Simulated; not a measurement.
# Cd2S: one candidate structure

Where does Cd2S go from the start given, structure listed in a database for this formula (P3m1, No. 156)?

Program: an electronic-structure code. Level of theory: DFT PBE, scalar-relativistic, plane waves, PAW. These are calculated values, not measurements.

1 further run of the same task is left out (it didn't finish).

### Step 1. The structure to begin with

The structure is trigonal, space group P3m1 (No. 156). Conventional cell: a = 3.963 Å, b = 3.963 Å, c = 5.809 Å, α = 90.00°, β = 90.00°, γ = 120.00°. Cd (site symmetry 3m) is surrounded by 3 S at 2.60 Å. Cd (site symmetry 3m) is surrounded by 1 S at 2.52 Å. S (site symmetry 3m) is surrounded by 4 Cd at 2.52 to 2.60 Å.

As a file:

```
CELL_PARAMETERS angstrom
3.96267 0.00000 0.00000
-1.98134 3.43177 0.00000
0.00000 0.00000 5.80919
ATOMIC_POSITIONS crystal
Cd 0.66667 0.33333 0.57873
Cd 0.33333 0.66667 0.93272
S 0.33333 0.66667 0.36571
```

### Step 2. Quick check of gap, pressure and forces

File input.yaml:

```yaml
crystal:
  lattice:
    - [3.962670049, 0.0, 0.0]
    - [-1.9813350245, 3.4317729293, 0.0]
    - [0.0, 0.0, 5.809192]
  atoms:
    - { symbol: Cd, position: [0.66666667, 0.33333333, 0.578735] }
    - { symbol: Cd, position: [0.33333333, 0.66666667, 0.932717] }
    - { symbol: S, position: [0.33333333, 0.66666667, 0.365705] }
basis:
  ecutwfc: 420
kpoints:
  mp_grid: { grid: [6, 6, 4] }
hamiltonian:
  xc: pbe
scf:
  occupations: { method: gaussian, width: 0.1 }
  lower_state_search: "off"
output:
  forces: true
  stress: true
  eigenvalues: true
```

On the command line:

```
dft run input.yaml --threads 1 --pin off --max-ram 2560MiB --backend cpu --events-out ev --progress --plain --runs-dir out
```

Log (excerpt; [...] marks lines left out):

```text
[...]
SCF converged after 7 iterations
Free energy (F): -17411.612572 eV
[...]
E sigma→0 (E₀):  -17411.611047 eV
Entropy (-TS):   -0.003048 eV (-1.016 meV/atom)
Fermi energy:    8.339290 eV
[...]
--- Forces (eV/Å), atoms counted from 1 ---
  atom   1  Cd    -0.00000000     0.00000000    -0.06208387
  atom   2  Cd     0.00000000     0.00000000     0.04830884
  atom   3  S      0.00000000    -0.00000000     0.01377289
[...]
--- Stress (GPa, compression-positive) ---
       -0.203843       0.000000       0.000000
        0.000000      -0.203843       0.000000
        0.000000       0.000000      -0.204287
  P = ⅓ Tr σ = -0.2040 GPa (-2.040 kbar)
--- Band table (eV; the first three rows and the last of 24) ---
  k-point 0: bands = ["-94.1661", "-93.8950", "-55.2387", "-55.2387", "-55.1961", "-54.9587", "-54.9538", "-54.9538", "-4.5517", "-0.2842", "-0.2842", "-0.1895", "-0.1895", "-0.1141", "0.0767", "0.0915", "0.0915", "0.4454", "0.4454", "3.6484", "4.4201", "7.3786", "7.3786", "11.3054", [...]
[...]
```

Run time: 1.3 s. Hardware: 1 thread of AMD EPYC 9B45 (Zen 5), shared host; peak memory 0.41 GiB.

Read-out: pressure -0.2 GPa, largest force 0.06 eV/Å, gap on this mesh 0.09 eV. By this gap the next run takes a mesh of 12×12×6 and a smearing of 0.01 eV.

### Step 3. The relaxation

Edit input.yaml of step 2 so:

```diff
@@ -12,3 +12,3 @@
 kpoints:
-  mp_grid: { grid: [6, 6, 4] }
+  mp_grid: { grid: [12, 12, 6] }
 hamiltonian:
@@ -16,4 +16,3 @@
 scf:
-  occupations: { method: gaussian, width: 0.1 }
-  lower_state_search: "off"
+  occupations: { method: gaussian, width: 0.01 }
 output:
@@ -22 +21,10 @@
   eigenvalues: true
+  write_density: true
+  write_potential: true
+  elf: true
+  volumetric_format: npy
+relax:
+  adjacent_minimum: "off"
+  f_tol: 0.01
+  max_steps: 80
+  cell: { stress_tol: 0.05 }
```

On the command line:

```
dft run input.yaml --threads 1 --pin off --max-ram 2560MiB --backend cpu --events-out ev --progress --plain --runs-dir out
```

Log:

```text
Warning: RAYON_NUM_THREADS=1 ignored (pool sized by the plan → 1); use --threads N
Engine: dft, x86_64-unknown-linux-gnu
Pseudopotentials: kind: paw
Pseudopotential: Cd, paw, valence charge 20, recommended cutoff 420 eV (normal), Cd.paw
Pseudopotential: S, paw, valence charge 6, recommended cutoff 420 eV (normal), S.paw
Functional definition: PBE
  parameter kappa = 0.804
  parameter beta = 0.06672455060314922
  exchange = pbe_x(kappa = kappa, mu = beta*pi^2/3)
  correlation = pbe_c(beta = beta)
Crystal: 3 atoms, lattice volume = 78.999 Å³
Basis set: ecut = 420 eV, 1555 PW (Γ), exchange–correlation on 54×54×80 points (8 copies of the dense FFT grid, shifted against one another)
Bands: 28, of which v1, the nominal top of the filled ones, is band 23 counted from 1 (22 counted from 0)
Symmetry: 6 space group operations
Space group: P3m1 (ITA 156), of the structure as read, at distance tolerance 4.3e-5 Å
k-points: 100 of 864 (time reversal used)
Non-local potential: Cd, projectors of the file, l = 0: 3, l = 1: 2, l = 2: 2, l = 3: 1
Non-local potential: S, projectors of the file, l = 0: 2, l = 1: 2, l = 2: 2
PAW form: soft (Blöchl's): semilocal exchange-correlation on the pseudo side does not see the compensation charge
PAW one-centre angular grid: Cd, 590 points (default); XC on 64 Gauss nodes
PAW one-centre angular grid: S, 110 points (default); XC on 64 Gauss nodes
Initial density: superposition of atomic densities (neutral atoms: chi_scale 0, normalization atom), corrected by the library's trained network
Initial wavefunctions: pseudopotential atomic-orbital guess
Functional: x = pbe(κ = 0.804, μ = 0.2195149727645171), c = pbe(β = 0.06672455060314922)
SCF iter   1: F=—  HF=-17411.632569 eV  |F-HF|=—  |Δ(HF+E_count)|=         —  Δρ=2.39e-3  dr2=1.26e-2  ethr=1.77e-3  ⟨swp⟩=6.5  Hψ=11940  notcnv=0
preconditioner: auto → Resta (q_TF=auto, 2.493 Å⁻¹)  ε∞=5.0  [insulator: Δε(μ)=0.120 eV  Ē_g=11.447 eV  σ=0.010 eV  W_gap=1.00  n_scr=22 (ndim 8)  ℏωp=22.9 eV  f_vac=0.097  D(μ)=0.00/eV (n_scr^D=0)  ε∞_Penn≈5.0]
SCF iter   2: F=—  HF=-17411.631155 eV  |F-HF|=—  |Δ(HF+E_count)|=   1.41e-3  Δρ=1.37e-3  dr2=4.12e-3  ethr=2.74e-5  ⟨swp⟩=2.0  Hψ=4162  notcnv=0  defer=100
SCF iter   3: F=—  HF=-17411.630189 eV  |F-HF|=—  |Δ(HF+E_count)|=   9.66e-4  Δρ=2.96e-4  dr2=2.57e-4  ethr=8.95e-6  ⟨swp⟩=2.5  Hψ=3580  notcnv=0  defer=100
SCF iter   4: F=—  HF=-17411.630179 eV  |F-HF|=—  |Δ(HF+E_count)|=   1.05e-5  Δρ=1.37e-4  dr2=2.53e-5  ethr=5.58e-7  ⟨swp⟩=2.2  Hψ=3444  notcnv=0  defer=100
SCF iter   5: F=—  HF=-17411.630156 eV  |F-HF|=—  |Δ(HF+E_count)|=   2.26e-5  Δρ=4.76e-5  dr2=2.09e-6  ethr=5.50e-8  ⟨swp⟩=2.0  Hψ=4199  notcnv=0  defer=100
SCF iter   6: F=—  HF=-17411.630158 eV  |F-HF|=—  |Δ(HF+E_count)|=   2.03e-6  Δρ=2.33e-5  dr2=3.48e-7  ethr=4.55e-9  ⟨swp⟩=2.0  Hψ=4800  notcnv=0  defer=100
SCF iter   7: F=-17411.630158 eV  HF=-17411.630158 eV  |F-HF|=2.06e-8  |Δ(HF+E_count)|=   8.61e-8  Δρ=7.36e-6  dr2=3.39e-8  ethr=2.17e-10  ⟨swp⟩=12.1  Hψ=18704  notcnv=0
SCF 1 converged in 7 iterations: F = -17411.630158 eV  dr2 = 3.39e-8
relax step   1: F+E_penalty+E_count = -17411.63015821 eV  Δ(F+E_penalty+E_count) = +0.000e0 eV  max|allowed force component| = 6.830e-2 eV/Å  Δτ_max = 0.0000 Å  P = -0.147 GPa  Ω = 78.999 Å³  (7 SCF iters, dr2 threshold 1.00e-7 eV, accepted)
Crystal: 3 atoms, lattice volume = 79.078 Å³
Initial density: handed on by an earlier stage of this run
Initial wavefunctions: those handed on with the density
iter 1 solved again at ethr=4.33e-7 eV; its pass at ethr=3.10e-3 eV (dr2=1.99e-4 eV) is discarded
SCF iter   1: F=—  HF=-17411.630636 eV  |F-HF|=—  |Δ(HF+E_count)|=         —  Δρ=6.81e-4  dr2=2.20e-4  ethr=4.33e-7  ⟨swp⟩=2.7  Hψ=13684  notcnv=0
preconditioner: auto → Resta (q_TF=auto, 2.493 Å⁻¹)  ε∞=5.0  [insulator: Δε(μ)=0.129 eV  Ē_g=11.439 eV  σ=0.010 eV  W_gap=1.00  n_scr=22 (ndim 8)  ℏωp=22.9 eV  f_vac=0.095  D(μ)=0.00/eV (n_scr^D=0)  ε∞_Penn≈5.0]
SCF iter   2: F=—  HF=-17411.630560 eV  |F-HF|=—  |Δ(HF+E_count)|=   7.62e-5  Δρ=3.62e-4  dr2=6.48e-5  ethr=4.33e-7  ⟨swp⟩=2.2  Hψ=4218  notcnv=0
SCF iter   3: F=—  HF=-17411.630547 eV  |F-HF|=—  |Δ(HF+E_count)|=   1.25e-5  Δρ=7.01e-5  dr2=7.83e-6  ethr=1.41e-7  ⟨swp⟩=2.3  Hψ=3460  notcnv=0
SCF iter   4: F=—  HF=-17411.630546 eV  |F-HF|=—  |Δ(HF+E_count)|=   1.24e-6  Δρ=3.10e-5  dr2=9.70e-7  ethr=1.70e-8  ⟨swp⟩=2.1  Hψ=4171  notcnv=0
SCF iter   5: F=-17411.630546 eV  HF=-17411.630546 eV  |F-HF|=7.84e-8  |Δ(HF+E_count)|=   6.14e-8  Δρ=1.05e-5  dr2=8.52e-8  ethr=6.34e-10  ⟨swp⟩=9.1  Hψ=18409  notcnv=0
SCF 2 converged in 5 iterations: F = -17411.630546 eV  dr2 = 8.52e-8
relax step   2: F+E_penalty+E_count = -17411.63054620 eV  Δ(F+E_penalty+E_count) = -3.880e-4 eV  max|allowed force component| = 2.695e-2 eV/Å  Δτ_max = 0.0138 Å  P = -0.032 GPa  Ω = 79.078 Å³  energy of the carried Pulay correction = -1.987e-5 eV  (5 SCF iters, dr2 threshold 2.92e-7 eV, accepted)
Crystal: 3 atoms, lattice volume = 78.922 Å³
iter 1 solved again at ethr=3.80e-8 eV; its pass at ethr=3.10e-3 eV (dr2=1.75e-5 eV) is discarded
SCF iter   1: F=—  HF=-17411.630747 eV  |F-HF|=—  |Δ(HF+E_count)|=         —  Δρ=2.42e-4  dr2=2.60e-5  ethr=3.80e-8  ⟨swp⟩=3.0  Hψ=14182  notcnv=0
preconditioner: auto → Resta (q_TF=auto, 2.494 Å⁻¹)  ε∞=5.0  [insulator: Δε(μ)=0.121 eV  Ē_g=11.442 eV  σ=0.010 eV  W_gap=1.00  n_scr=22 (ndim 8)  ℏωp=22.9 eV  f_vac=0.094  D(μ)=0.00/eV (n_scr^D=0)  ε∞_Penn≈5.0]
SCF iter   2: F=—  HF=-17411.630705 eV  |F-HF|=—  |Δ(HF+E_count)|=   4.21e-5  Δρ=1.22e-4  dr2=5.32e-6  ethr=3.80e-8  ⟨swp⟩=2.0  Hψ=3971  notcnv=0
SCF iter   3: F=—  HF=-17411.630705 eV  |F-HF|=—  |Δ(HF+E_count)|=   6.77e-7  Δρ=2.73e-5  dr2=5.47e-7  ethr=1.16e-8  ⟨swp⟩=2.3  Hψ=3732  notcnv=0
SCF iter   4: F=—  HF=-17411.630705 eV  |F-HF|=—  |Δ(HF+E_count)|=   4.16e-8  Δρ=7.82e-6  dr2=7.06e-8  ethr=1.19e-9  ⟨swp⟩=2.0  Hψ=4138  notcnv=0
SCF iter   5: F=-17411.630705 eV  HF=-17411.630705 eV  |F-HF|=1.84e-9  |Δ(HF+E_count)|=   6.25e-9  Δρ=2.32e-6  dr2=5.02e-9  ethr=9.87e-11  ⟨swp⟩=7.2  Hψ=14316  notcnv=0
SCF 3 converged in 5 iterations: F = -17411.630705 eV  dr2 = 5.02e-9
relax step   3: F+E_penalty+E_count = -17411.63070455 eV  Δ(F+E_penalty+E_count) = -1.584e-4 eV  max|allowed force component| = 4.334e-4 eV/Å  Δτ_max = 0.0044 Å  P = -0.000 GPa  Ω = 78.922 Å³  energy of the carried Pulay correction = +1.953e-5 eV  (5 SCF iters, dr2 threshold 4.54e-8 eV, accepted)
Initial wavefunctions: pseudopotential atomic-orbital guess (no wavefunctions were taken with the density)
iter 1 solved again at ethr=1.06e-7 eV; its pass at ethr=3.10e-3 eV (dr2=4.86e-5 eV) is discarded
SCF iter   1: F=—  HF=-17411.630702 eV  |F-HF|=—  |Δ(HF+E_count)|=         —  Δρ=3.41e-6  dr2=6.27e-9  ethr=1.06e-7  ⟨swp⟩=3.0  Hψ=19319  notcnv=0
eigensolver tolerance schedule: the retry pair's looser diagonalisation over-reported the residual by 7744.45 of it (diagonalisation noise at 0.36 of the residual, at the tolerance the schedule requests for it); recorded, not acted on — ethr = c·dr2/N_el stays at c = 1.0e-1
preconditioner: auto → Resta (q_TF=auto, 2.494 Å⁻¹)  ε∞=5.0  [insulator: Δε(μ)=0.122 eV  Ē_g=11.443 eV  σ=0.010 eV  W_gap=1.00  n_scr=22 (ndim 8)  ℏωp=22.9 eV  f_vac=0.094  D(μ)=0.00/eV (n_scr^D=0)  ε∞_Penn≈5.0]
SCF iter   2: F=—  HF=-17411.630682 eV  |F-HF|=—  |Δ(HF+E_count)|=   2.00e-5  Δρ=1.94e-6  dr2=3.19e-9  ethr=1.36e-11  ⟨swp⟩=3.0  Hψ=5301  notcnv=0
SCF iter   3: F=—  HF=-17411.630682 eV  |F-HF|=—  |Δ(HF+E_count)|=   1.21e-9  Δρ=8.33e-7  dr2=9.68e-10  ethr=6.93e-12  ⟨swp⟩=2.0  Hψ=3107  notcnv=0
SCF iter   4: F=—  HF=-17411.630682 eV  |F-HF|=—  |Δ(HF+E_count)|=  5.42e-10  Δρ=3.99e-7  dr2=1.02e-10  ethr=2.10e-12  ⟨swp⟩=2.0  Hψ=4300  notcnv=0
SCF iter   5: F=-17411.630682 eV  HF=-17411.630682 eV  |F-HF|=3.64e-12  |Δ(HF+E_count)|=  4.37e-11  Δρ=1.47e-7  dr2=1.23e-11  ethr=1.00e-12  ⟨swp⟩=6.0  Hψ=11588  notcnv=0
SCF 4 converged in 5 iterations: F = -17411.630682 eV  dr2 = 1.23e-11
relax step   4: F+E_penalty+E_count = -17411.63068236 eV  Δ(F+E_penalty+E_count) = +2.219e-5 eV  max|allowed force component| = 4.248e-4 eV/Å  Δτ_max = 0.0000 Å  P = -0.000 GPa  Ω = 78.922 Å³  stress off target by 1.46e-2 GPa  SCF on the basis re-selected at this cell (its energy is not comparable with the rows above)  (5 SCF iters)
basis re-selected at this cell: Δ(F+E_penalty+E_count) = +2.219e-5 eV, ΔP = +0.000 GPa vs the last step (what re-selecting the basis moved, of the pressure what is left beyond the Pulay correction that the steps carried, after the strain that the cell walked since its last selection, with what the two solves' SCF thresholds leave and, on support functions, any second-order correction that the steps lacked; it is no measure of the basis error at this ecutwfc). This SCF's stress stands 1.46e-2 GPa from its target on what of the cell is left free (relax.cell.stress_tol is 5.00e-2 GPa) and its largest allowed force component is 4.25e-4 eV/Å (relax.f_tol is 1.00e-2 eV/Å): within both
SCF converged after 5 iterations
Free energy (F): -17411.630682 eV
Harris-Foulkes:  -17411.630682 eV  (|F-HF|=3.64e-12)
Internal energy: -17411.630682 eV  (E = F + TS)
E sigma→0 (E₀):  -17411.630682 eV
Fermi energy:    8.327418 eV
--- Per-component energies (eV) ---
  E_band       = -998.754604
  E_kinetic    = 1115.083053
  E_local      = -7768.005589  (includes V_loc(G=0)·N_el)
  E_nonlocal   = 94.446815
  E_hartree    = 3586.821284
  E_xc         = -449.721882
  E_vxc        = -529.475999  (∫ρ·V_xc dr)
  E_paw        = -8766.191748  (= ΣΔE_a)
  E_vpaw       = -1084.445419  (= ΣTr[D̂ρ^β])
  E_aug_tail   = 0.000028  (compensation charges beyond the density's cutoff)
  E_ewald      = -5224.062644
  E_smearing   = -0.000000  (= −TS)
  E_closure    = -0.000000  (closes the sum)
  Σ components = -17411.630682   (vs F -17411.630682, Δ=0.00e0)
--- Forces (eV/Å), atoms counted from 1 ---
  atom   1  Cd     0.00000000    -0.00000000     0.00019687
  atom   2  Cd     0.00000000    -0.00000000    -0.00042448
  atom   3  S     -0.00000000     0.00000000     0.00022858
  max |Σ_I F_I| component: 9.75e-7 eV/Å
--- Stress (GPa, compression-positive) ---
       -0.007399      -0.000000       0.000000
        0.000000      -0.007399       0.000000
        0.000000       0.000000       0.014645
  P = ⅓ Tr σ = -0.0001 GPa (-0.001 kbar)
--- Band table (eV; the first three rows and the last of 100) ---
  k-point 0: bands = ["-94.1225", "-93.8806", "-55.1948", "-55.1948", "-55.1523", "-54.9462", "-54.9393", "-54.9393", "-4.5725", "-0.2439", "-0.2439", "-0.1625", "-0.1625", "-0.0733", "0.0840", "0.1115", "0.1115", "0.4616", "0.4616", "3.6865", "4.4339", "7.3730", "7.3730", "11.2978", "13.1427", "14.9077", "14.9077", "16.3971"]
  k-point 1: bands = ["-94.1225", "-93.8806", "-55.1948", "-55.1948", "-55.1523", "-54.9462", "-54.9393", "-54.9393", "-4.5453", "-0.2481", "-0.2481", "-0.2191", "-0.1730", "-0.1730", "0.1279", "0.1279", "0.1931", "0.4597", "0.4597", "3.0037", "5.4255", "7.3918", "7.3918", "10.9903", "13.0841", "14.8173", "14.8173", "16.2174"]
  k-point 2: bands = ["-94.1225", "-93.8806", "-55.1948", "-55.1948", "-55.1523", "-54.9462", "-54.9393", "-54.9393", "-4.4886", "-0.4106", "-0.2541", "-0.2541", "-0.1945", "-0.1945", "0.1599", "0.1599", "0.3093", "0.4545", "0.4545", "2.4138", "6.8722", "7.4301", "7.4301", "10.1314", "12.9307", "14.6079", "14.6079", "16.0509"]
  k-point 99: bands = ["-94.1224", "-93.8806", "-55.1954", "-55.1954", "-55.1522", "-54.9462", "-54.9398", "-54.9398", "-4.0763", "-0.3925", "-0.2567", "-0.1497", "-0.0358", "-0.0067", "0.1378", "0.1940", "0.3082", "0.3376", "0.7469", "4.2607", "4.7803", "5.5233", "7.8208", "9.2591", "10.1864", "13.2783", "13.7475", "14.9289"]
--- Relaxed structure (3 steps of the walk, 3 accepted, 1 SCFs on fresh bases) ---
  F+E_penalty+E_count = -17411.63068236 eV   max|allowed force component| = 4.248e-4 eV/Å   (the final SCF, on the basis selected at the relaxed cell)
  cell:  # Å, volume = 78.9217 Å³
    - [3.9613442658805362, 1.1857589461480172e-34, -2.3715178922960345e-34]
    - [-1.9806721329402681, 3.430624767388362, 7.3471431669211e-34]
    - [-3.476595981327961e-34, 1.0429787943983884e-33, 5.807382801076106]
  atoms:
    - { symbol: Cd, position: [0.6666666666666666, 0.3333333333333332, 0.5771262710828341] }
    - { symbol: Cd, position: [0.33333333333333326, 0.6666666666666665, 0.9337617408824156] }
    - { symbol: S, position: [0.33333333333333326, 0.6666666666666665, 0.3662689880347503] }
```

It took 21 s on 1 thread of AMD EPYC 9B45 (Zen 5), shared host; peak memory 0.56 GiB.

Relaxation path:

| step | E - E(step 1) (eV/cell) | largest force component (eV/Å) | pressure (GPa) | volume (Å³) |
| --- | --- | --- | --- | --- |
| 1 | 0.0000 | 0.0683 | -0.15 | 79.00 |
| 2 | -0.0004 | 0.0270 | -0.03 | 79.08 |
| 3 | -0.0005 | 0.0004 | 0.00 | 78.92 |
| 4 | -0.0005 | 0.0004 | 0.00 | 78.92 |

Step 1 is the start. Step 4 repeats the geometry before it on a plane-wave basis chosen anew for that cell, so its energy need not be comparable with the rows above.

|  | before | after | change |
| --- | --- | --- | --- |
| a (Å) | 3.963 | 3.961 | 0.0 % |
| b (Å) | 3.963 | 3.961 | 0.0 % |
| c (Å) | 5.809 | 5.807 | 0.0 % |
| volume (Å³/atom) | 26.33 | 26.31 | -0.1 % |
| shortest distance (Å) | 2.515 | 2.512 | -0.1 % |
| space group (0.01 Å) | P3m1 | P3m1 | same |

The run keeps the 6 symmetry operations of the start, so it could not have lowered the symmetry.

Density in a lattice plane of the grid's cell (edges 3.96 and 5.81 Å, at 0.667 of the third edge), which holds Cd and S.

Values in e/Å³, 12 rows by 8 columns:
```
 0.15  1.77 15.13 20.51  3.91  0.30  0.07  0.06
 0.12  0.61  3.90  5.28  1.13  0.19  0.08  0.07
 0.11  0.17  0.37  0.43  0.22  0.12  0.10  0.10
 0.13  0.10  0.11  0.12  0.11  0.12  0.17  0.19
 0.17  0.16  0.21  0.22  0.17  0.16  0.25  0.27
 0.19  0.39  0.74  0.80  0.51  0.24  0.19  0.20
 0.21  0.75  1.02  0.79  1.01  0.34  0.12  0.11
 0.18  0.76  0.89  0.57  1.02  0.31  0.08  0.06
 0.10  0.41  0.94  1.02  0.59  0.17  0.04  0.03
 0.06  0.18  0.39  0.44  0.25  0.09  0.03  0.02
 0.06  0.26  0.98  1.26  0.41  0.10  0.03  0.03
 0.11  1.09  8.78 11.92  2.30  0.22  0.05  0.04
```
Columns run along the first of these edges and rows up along the second, over one cell in 8 and 12 even steps from the bottom left corner. Atoms in the plane (fractional): Cd at (0.33, 0.93), S at (0.33, 0.37).

ELF in the same plane.

Ten even steps from ' ' (0.02) to '@' (0.87):
```
..::==++%%@@@@##++--::..........
..::--++##@@@@##++--::..::::::..
::::::==++****++--::::::::::::::
::::::::--====--::::::::::--::::
::::::::::::::::..::::::::::::::
......................::::::::::
..........................::::..
....::::------::::........::::..
..::==****####**++--::..........
::==##@@@@%%%%@@%%##--..........
--##@@@@%%****%%@@@@**--........
**@@@@@@==  ..**@@@@%%==..  ..::
**@@@@%%--  ..++@@@@%%++..    ::
**%%@@@@##==++%%@@@@##==..    ::
==##%%@@@@@@@@@@@@%%**--      ..
::++**%%@@@@@@%%##**==::        
..::----======------::..        
..........::::........          
....::--======--::::....        
..::--++**####**==::::....    ..
```
Columns run along the first of these edges and rows up along the second, over one cell in 16 and 20 even steps from the bottom left corner. Atoms in the plane (fractional): Cd at (0.33, 0.93), S at (0.33, 0.37).

Both are smooth fields of the valence electrons: close to the nuclei they are not physical.

Maxima of ELF outside the ion cores: 0.89 in the shell around S, 0.8 Å from S.

### Step 4. Results

Formation energies count from the elements, computed with the same settings in runs not shown here.

| quantity | value |
| --- | --- |
| cell | a = 3.961 Å, b = 3.961 Å, c = 5.807 Å, α = 90.00°, β = 90.00°, γ = 120.00° |
| space group | P3m1 (No. 156) |
| volume | 26.31 Å³/atom |
| gap on the mesh | 0.12 eV |
| formation energy from the elements | -0.222 eV/atom |

**Reading.** The space group stayed P3m1, and from the first guess the volume went from 26.33 to 26.31 Å³/atom. With -0.22 eV/atom it lies under the elements, which doesn't yet make it stable against other compounds of them.
